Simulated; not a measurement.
# Ba2ScNbO6: a frozen normal mode, part 2 of 3

This session takes Ba2ScNbO6 and sets out to trace the energy along mode 4.

DFT PBE, scalar-relativistic, plane waves, PAW. The steps go on from the part before.

### 10 At x = 0.030 Å

Input file input.yaml:

```yaml
crystal:
  lattice:
    - [0.0, 4.143020456, 4.143020456]
    - [4.143020456, 0.0, 4.143020456]
    - [4.143020456, 4.143020456, 0.0]
  atoms:
    - { symbol: Ba, position: [0.25, 0.25, 0.25] }
    - { symbol: Ba, position: [0.75, 0.75, 0.75] }
    - { symbol: Sc, position: [0.5, 0.5, 0.5] }
    - { symbol: Nb, position: [0.0, 0.0, 0.0] }
    - { symbol: O, position: [0.7607774362, 0.2464636576, 0.2392225638] }
    - { symbol: O, position: [0.2392225638, 0.7535363424, 0.7607774362] }
    - { symbol: O, position: [0.2428431107, 0.7571568893, 0.2428431107] }
    - { symbol: O, position: [0.7571568893, 0.2428431107, 0.7571568893] }
    - { symbol: O, position: [0.2464636576, 0.2392225638, 0.7535363424] }
    - { symbol: O, position: [0.7535363424, 0.7607774362, 0.2464636576] }
basis:
  ecutwfc: 420
kpoints:
  mp_grid: { grid: [6, 6, 6] }
hamiltonian:
  xc: pbe
scf:
  occupations: { method: gaussian, width: 0.05 }
output:
  forces: true
  stress: true
  eigenvalues: true
```

On the command line:

```
> dft run input.yaml --threads 2 --pin off --max-ram 5120MiB --backend cpu --events-out ev --progress --plain --runs-dir out
```

Output (excerpt; [...] marks lines left out):

```text
[...]
SCF converged after 6 iterations
Free energy (F): -22008.177790 eV
[...]
E sigma→0 (E₀):  -22008.177790 eV
Fermi energy:    11.016216 eV
[...]
--- Forces (eV/Å), atoms counted from 1 ---
  atom   1  Ba     0.00000000     0.00000000     0.00000000
  atom   2  Ba     0.00000000     0.00000000     0.00000000
  atom   3  Sc     0.00000000     0.00000000    -0.00000000
[...]
  atom   5  O     -0.00248882     0.00000000    -0.01379036
  atom   6  O      0.00248882    -0.00000000     0.01379036
  atom   7  O      0.00000000    -0.00122478     0.00000000
  atom   8  O      0.00000000     0.00122478     0.00000000
[...]
--- Stress (GPa, compression-positive) ---
       -0.017797       0.000000       0.000000
        0.000000       0.007250       0.000000
       -0.000000       0.000000      -0.017797
  P = ⅓ Tr σ = -0.0094 GPa (-0.094 kbar)
--- Band table (eV; the first three rows and the last of 36) ---
[...]
```

Wall time 9.7 s (2 threads of Arm Neoverse V1, shared host); peak memory 0.56 GiB.

### 11 At x = 0.105 Å

Input file input.yaml:

```yaml
crystal:
  lattice:
    - [0.0, 4.143020456, 4.143020456]
    - [4.143020456, 0.0, 4.143020456]
    - [4.143020456, 4.143020456, 0.0]
  atoms:
    - { symbol: Ba, position: [0.25, 0.25, 0.25] }
    - { symbol: Ba, position: [0.75, 0.75, 0.75] }
    - { symbol: Sc, position: [0.5, 0.5, 0.5] }
    - { symbol: Nb, position: [0.0, 0.0, 0.0] }
    - { symbol: O, position: [0.7698288036, 0.255515025, 0.2301711964] }
    - { symbol: O, position: [0.2301711964, 0.744484975, 0.7698288036] }
    - { symbol: O, position: [0.2428431107, 0.7571568893, 0.2428431107] }
    - { symbol: O, position: [0.7571568893, 0.2428431107, 0.7571568893] }
    - { symbol: O, position: [0.255515025, 0.2301711964, 0.744484975] }
    - { symbol: O, position: [0.744484975, 0.7698288036, 0.255515025] }
basis:
  ecutwfc: 420
kpoints:
  mp_grid: { grid: [6, 6, 6] }
hamiltonian:
  xc: pbe
scf:
  occupations: { method: gaussian, width: 0.05 }
output:
  forces: true
  stress: true
  eigenvalues: true
```

On the command line:

```
> dft run input.yaml --threads 2 --pin off --max-ram 5120MiB --backend cpu --events-out ev --progress --plain --runs-dir out
```

Output (excerpt; [...] marks lines left out):

```text
Warning: RAYON_NUM_THREADS=2 ignored (pool sized by the plan → 2); use --threads N
[...]
[... 5 set-up lines as earlier in the session ...]
[...]
  atom   5  O     -0.02809666     0.00000000    -0.05757196
  atom   6  O      0.02809666     0.00000000     0.05757196
  atom   7  O      0.00000000    -0.01272632     0.00000000
  atom   8  O      0.00000000     0.01272632     0.00000000
[...]
--- Stress (GPa, compression-positive) ---
       -0.173615       0.000000      -0.000000
        0.000000       0.134121       0.000000
        0.000000       0.000000      -0.173615
  P = ⅓ Tr σ = -0.0710 GPa (-0.710 kbar)
--- Band table (eV; the first three rows and the last of 36) ---
[...]
```

It took 10 s on 2 threads of Arm Neoverse V1, shared host; peak memory 0.56 GiB.

### 12 x = 0.075 Å

Input file input.yaml:

```yaml
crystal:
  lattice:
    - [0.0, 4.143020456, 4.143020456]
    - [4.143020456, 0.0, 4.143020456]
    - [4.143020456, 4.143020456, 0.0]
  atoms:
    - { symbol: Ba, position: [0.25, 0.25, 0.25] }
    - { symbol: Ba, position: [0.75, 0.75, 0.75] }
    - { symbol: Sc, position: [0.5, 0.5, 0.5] }
    - { symbol: Nb, position: [0.0, 0.0, 0.0] }
    - { symbol: O, position: [0.7662082566, 0.251894478, 0.2337917434] }
    - { symbol: O, position: [0.2337917434, 0.748105522, 0.7662082566] }
    - { symbol: O, position: [0.2428431107, 0.7571568893, 0.2428431107] }
    - { symbol: O, position: [0.7571568893, 0.2428431107, 0.7571568893] }
    - { symbol: O, position: [0.251894478, 0.2337917434, 0.748105522] }
    - { symbol: O, position: [0.748105522, 0.7662082566, 0.251894478] }
basis:
  ecutwfc: 420
kpoints:
  mp_grid: { grid: [6, 6, 6] }
hamiltonian:
  xc: pbe
scf:
  occupations: { method: gaussian, width: 0.05 }
output:
  forces: true
  stress: true
  eigenvalues: true
```

On the command line:

```
> dft run input.yaml --threads 2 --pin off --max-ram 5120MiB --backend cpu --events-out ev --progress --plain --runs-dir out
```

Output (excerpt; [...] marks lines left out):

```text
[...]
SCF converged after 6 iterations
Free energy (F): -22008.173249 eV
[...]
E sigma→0 (E₀):  -22008.173249 eV
Fermi energy:    11.009424 eV
[...]
--- Forces (eV/Å), atoms counted from 1 ---
  atom   1  Ba    -0.00000000     0.00000000     0.00000000
  atom   2  Ba    -0.00000000     0.00000000     0.00000000
  atom   3  Sc     0.00000000     0.00000000    -0.00000000
[...]
  atom   5  O     -0.01448990    -0.00000000    -0.03759668
  atom   6  O      0.01448990     0.00000000     0.03759668
  atom   7  O      0.00000000    -0.00661785     0.00000000
  atom   8  O     -0.00000000     0.00661785     0.00000000
[...]
--- Stress (GPa, compression-positive) ---
       -0.090851       0.000000      -0.000000
        0.000000       0.065926       0.000000
        0.000000       0.000000      -0.090851
  P = ⅓ Tr σ = -0.0386 GPa (-0.386 kbar)
--- Band table (eV; the first three rows and the last of 36) ---
[...]
```

Run time: 9.8 s. Hardware: 2 threads of Arm Neoverse V1, shared host; peak memory 0.56 GiB.

### 13 Variant: mp_grid.shift [0.5, 0.5, 0.5]

input.yaml, as its differences from that of step 12:

```diff
@@ -19,3 +19,3 @@
 kpoints:
-  mp_grid: { grid: [6, 6, 6] }
+  mp_grid: { grid: [6, 6, 6], shift: [0.5, 0.5, 0.5] }
 hamiltonian:
@@ -26,3 +26,3 @@
   forces: true
+  eigenvalues: true
   stress: true
-  eigenvalues: true
```

On the command line:

```
> dft run input.yaml --threads 2 --pin off --max-ram 5120MiB --backend cpu --events-out ev --progress --plain --runs-dir out
```

Output:

```text
Warning: crystal.symmetry: narrowed to the stabiliser of the k-point mesh — unitary ops 8 → 2; excluded 6 operations that carry a point of the 6×6×6 mesh (shift [0.5, 0.5, 0.5]) off the mesh (the run samples exactly the mesh kpoints.mp_grid names, as under crystal.symmetry.detect: false, and its converged state has the mesh's symmetry, not the crystal's; ε∞, the Born charges and the force constants of a linear response (`dielectric:` by the response, `phonons.method: dfpt`) are averaged over those of the crystal's operations that the state keeps within a tolerance, where `mesh_tensors`, `unaveraged_element` or `gamma_mean_max_change_ev_ang2` stands beside them; a row that `dielectric.field_direction` solves alone is averaged likewise, with nothing beside; a Γ-centred mesh of equal divisions is mapped onto itself by every operation and keeps the whole group, as does a half-shifted one under kpoints.further_shifts: images)
Warning: RAYON_NUM_THREADS=2 ignored (pool sized by the plan → 2); use --threads N
Engine: dft, aarch64-unknown-linux-gnu
[... 6 set-up lines as earlier in the session ...]
  parameter kappa = 0.804
  parameter beta = 0.06672455060314922
  exchange = pbe_x(kappa = kappa, mu = beta*pi^2/3)
  correlation = pbe_c(beta = beta)
Crystal: 10 atoms, lattice volume = 142.227 Å³
Basis set: ecut = 420 eV, 2733 PW (Γ), exchange–correlation on 80×80×80 points (8 copies of the dense FFT grid, shifted against one another)
Bands: 50, of which v1, the nominal top of the filled ones, is band 40 counted from 1 (39 counted from 0)
Symmetry: 2 space group operations
k-points: 108 of 216
Non-local potential: Ba, projectors of the file, l = 0: 3, l = 1: 2, l = 2: 2, l = 3: 2
Non-local potential: Sc, projectors of the file, l = 0: 3, l = 1: 2, l = 2: 3, l = 3: 1
Non-local potential: Nb, projectors of the file, l = 0: 3, l = 1: 2, l = 2: 2, l = 3: 1
Non-local potential: O, projectors of the file, l = 0: 2, l = 1: 2, l = 2: 1
PAW form: soft (Blöchl's): semilocal exchange-correlation on the pseudo side does not see the compensation charge
PAW one-centre angular grid: Ba, 194 points (default); XC on 64 Gauss nodes
PAW one-centre angular grid: Sc, 590 points (default); XC on 64 Gauss nodes
PAW one-centre angular grid: Nb, 590 points (default); XC on 64 Gauss nodes
PAW one-centre angular grid: O, 110 points (default); XC on 64 Gauss nodes
Initial density: superposition of atomic densities (neutral atoms: chi_scale 0, normalization atom), corrected by the library's trained network
Initial wavefunctions: pseudopotential atomic-orbital guess
Functional: x = pbe(κ = 0.804, μ = 0.2195149727645171), c = pbe(β = 0.06672455060314922)
SCF iter   1: F=—  HF=-22008.171524 eV  |F-HF|=—  |Δ(HF+E_count)|=         —  Δρ=9.01e-4  dr2=1.05e-3  ethr=1.77e-3  ⟨swp⟩=7.1  Hψ=22683  notcnv=0  defer=48
preconditioner: auto → Resta (q_TF=auto, 2.479 Å⁻¹)  ε∞=4.2  [insulator: Δε(μ)=2.828 eV  Ē_g=14.474 eV  σ=0.050 eV  W_gap=1.00  n_scr=26 (ndim 8)  ℏωp=26.1 eV  f_vac=0.000  D(μ)=0.00/eV (n_scr^D=0)  ε∞_Penn≈4.2]
SCF iter   2: F=—  HF=-22008.172830 eV  |F-HF|=—  |Δ(HF+E_count)|=   1.31e-3  Δρ=4.84e-4  dr2=4.03e-4  ethr=1.31e-6  ⟨swp⟩=2.6  Hψ=11539  notcnv=0  defer=139
SCF iter   3: F=—  HF=-22008.173046 eV  |F-HF|=—  |Δ(HF+E_count)|=   2.17e-4  Δρ=2.16e-4  dr2=4.52e-5  ethr=5.03e-7  ⟨swp⟩=2.0  Hψ=8804  notcnv=0  defer=59
automatic band count: iteration 3 solves 49 bands in place of 50: the levels show a gap, and the empty bands left out lie too high to hold charge; the band table lists the bands solved (type scf.n_extra_bands for more)
SCF iter   4: F=—  HF=-22008.172948 eV  |F-HF|=—  |Δ(HF+E_count)|=   9.89e-5  Δρ=4.38e-5  dr2=1.51e-6  ethr=5.65e-8  ⟨swp⟩=2.0  Hψ=7962  notcnv=0  defer=59
SCF iter   5: F=—  HF=-22008.172948 eV  |F-HF|=—  |Δ(HF+E_count)|=   2.25e-7  Δρ=1.32e-5  dr2=1.57e-7  ethr=1.89e-9  ⟨swp⟩=2.3  Hψ=8962  notcnv=0  defer=59
SCF iter   6: F=-22008.172948 eV  HF=-22008.172948 eV  |F-HF|=2.35e-9  |Δ(HF+E_count)|=   5.40e-8  Δρ=1.80e-6  dr2=4.73e-9  ethr=1.25e-10  ⟨swp⟩=11.2  Hψ=25528  notcnv=0
SCF 1 converged in 6 iterations: F = -22008.172948 eV  dr2 = 4.73e-9
SCF converged after 6 iterations
Free energy (F): -22008.172948 eV
Harris-Foulkes:  -22008.172948 eV  (|F-HF|=2.35e-9)
Internal energy: -22008.172948 eV  (E = F + TS)
E sigma→0 (E₀):  -22008.172948 eV
Fermi energy:    11.027141 eV
--- Per-component energies (eV) ---
  E_band       = -255.949317
  E_kinetic    = 2049.047347
  E_local      = -4235.968307  (includes V_loc(G=0)·N_el)
  E_nonlocal   = 592.832551
  E_hartree    = 1515.046537
  E_xc         = -1066.762980
  E_vxc        = -1188.745452  (∫ρ·V_xc dr)
  E_paw        = -15424.430943  (= ΣΔE_a)
  E_vpaw       = -503.222701  (= ΣTr[D̂ρ^β])
  E_aug_tail   = 0.014658  (compensation charges beyond the density's cutoff)
  E_ewald      = -5437.951811
  E_smearing   = -0.000000  (= −TS)
  E_closure    = 0.000000  (closes the sum)
  Σ components = -22008.172948   (vs F -22008.172948, Δ=0.00e0)
--- Forces (eV/Å), atoms counted from 1 ---
  atom   1  Ba     0.00000239     0.00000104    -0.00000112
  atom   2  Ba    -0.00000239    -0.00000104     0.00000112
  atom   3  Sc     0.00000000     0.00000000     0.00000000
  atom   4  Nb     0.00000000     0.00000000     0.00000000
  atom   5  O     -0.01443912     0.00000393    -0.03760767
  atom   6  O      0.01443912    -0.00000393     0.03760767
  atom   7  O      0.00000720    -0.00656028     0.00000838
  atom   8  O     -0.00000720     0.00656028    -0.00000838
  atom   9  O      0.03761895     0.00001258    -0.01443590
  atom  10  O     -0.03761895    -0.00001258     0.01443590
  max |Σ_I F_I| component: 0.00e0 eV/Å
--- Stress (GPa, compression-positive) ---
       -0.091243      -0.000046      -0.000030
       -0.000046       0.065520      -0.000038
       -0.000030      -0.000038      -0.091251
  P = ⅓ Tr σ = -0.0390 GPa (-0.390 kbar)
--- Band table (eV; the first three rows and the last of 108) ---
  k-point 0: bands = ["-44.9134", "-37.7504", "-21.0642", "-21.0622", "-21.0621", "-16.4577", "-16.4568", "-16.4564", "-15.3753", "-15.2245", "-6.8993", "-6.4857", "-6.4845", "-5.9099", "-5.8901", "-5.8896", "-1.0540", "-1.0472", "-1.0215", "-0.5342", "-0.5326", "-0.5119", "5.8620", "5.8775", "5.8803", "6.9449", "6.9918", "6.9953", "7.7681", "7.8202", "7.8230", "8.5518", "8.5540", "8.6372", "9.3068", "9.3604", "9.3637", "9.5866", "9.5969", "9.6127", "12.4416", "12.4578", "12.4601", "14.6239", "14.6651", "15.3695", "15.4172", "15.4388", "15.6904"]
  k-point 1: bands = ["-44.9134", "-37.7504", "-21.0644", "-21.0624", "-21.0622", "-16.4614", "-16.4575", "-16.4568", "-15.3545", "-15.2353", "-6.8817", "-6.4644", "-6.4513", "-6.0525", "-5.9395", "-5.9195", "-0.9744", "-0.9454", "-0.8249", "-0.5464", "-0.5135", "-0.4286", "5.8553", "6.0503", "6.1334", "6.7079", "6.9669", "6.9759", "7.4713", "7.7424", "7.7652", "8.2123", "8.3473", "8.6642", "8.8587", "9.1627", "9.2086", "9.3739", "9.4562", "9.5298", "12.6599", "12.7410", "12.8646", "15.0389", "15.1012", "15.1118", "15.2142", "15.2816", "15.8579"]
  k-point 2: bands = ["-44.9134", "-37.7504", "-21.0648", "-21.0627", "-21.0621", "-16.4664", "-16.4583", "-16.4578", "-15.3163", "-15.2584", "-6.8142", "-6.4478", "-6.4043", "-6.2561", "-6.0154", "-5.9917", "-0.8084", "-0.7796", "-0.5827", "-0.5495", "-0.4778", "-0.2929", "6.0074", "6.2425", "6.2695", "6.7077", "6.8844", "6.9273", "7.0515", "7.5841", "7.6214", "7.8393", "7.9442", "8.2082", "8.8246", "8.9096", "8.9624", "9.0947", "9.2117", "9.3280", "13.1536", "13.2360", "13.3444", "14.7265", "14.8802", "14.9123", "15.9075", "16.0359", "16.4440"]
  k-point 107: bands = ["-44.9134", "-37.7504", "-21.0650", "-21.0629", "-21.0621", "-16.4679", "-16.4587", "-16.4581", "-15.2915", "-15.2781", "-6.7585", "-6.5104", "-6.3882", "-6.2744", "-6.0458", "-6.0264", "-0.7016", "-0.6784", "-0.6295", "-0.6190", "-0.3173", "-0.2775", "6.1174", "6.1826", "6.2653", "6.7577", "6.8880", "6.9013", "7.0068", "7.5514", "7.6212", "7.7261", "7.8049", "7.8855", "8.8282", "8.8663", "8.9266", "9.0086", "9.1247", "9.2151", "13.3694", "13.4812", "13.5099", "14.6262", "14.6478", "14.7488", "16.5183", "16.6790", "16.7382"]
```

Wall time 26 s (2 threads of Arm Neoverse V1, shared host); peak memory 0.82 GiB.

| run | ending | energy change | pressure (GPa) | gap (eV) | force (eV/Å) | cycles | time |
| --- | --- | --- | --- | --- | --- | --- | --- |
| step 12 | converged | 0 | 0.0 | 2.75 | 0.04 | 6 | 9.8 s |
| variant | converged | 0.0 meV/atom | 0.0 | 2.83 | 0.04 | 6 | 26 s |

Changing the k-point mesh moves the energy by 0.0 meV/atom, and the gap on the mesh goes from 2.75 to 2.83 eV. Sampling errors of the energy have no fixed sign. A gap read on a mesh depends on which points the mesh holds, and a coarse mesh shifts the density too. Cost: 26 s against 9.8 s.

(Continued in part 3 of 3.)
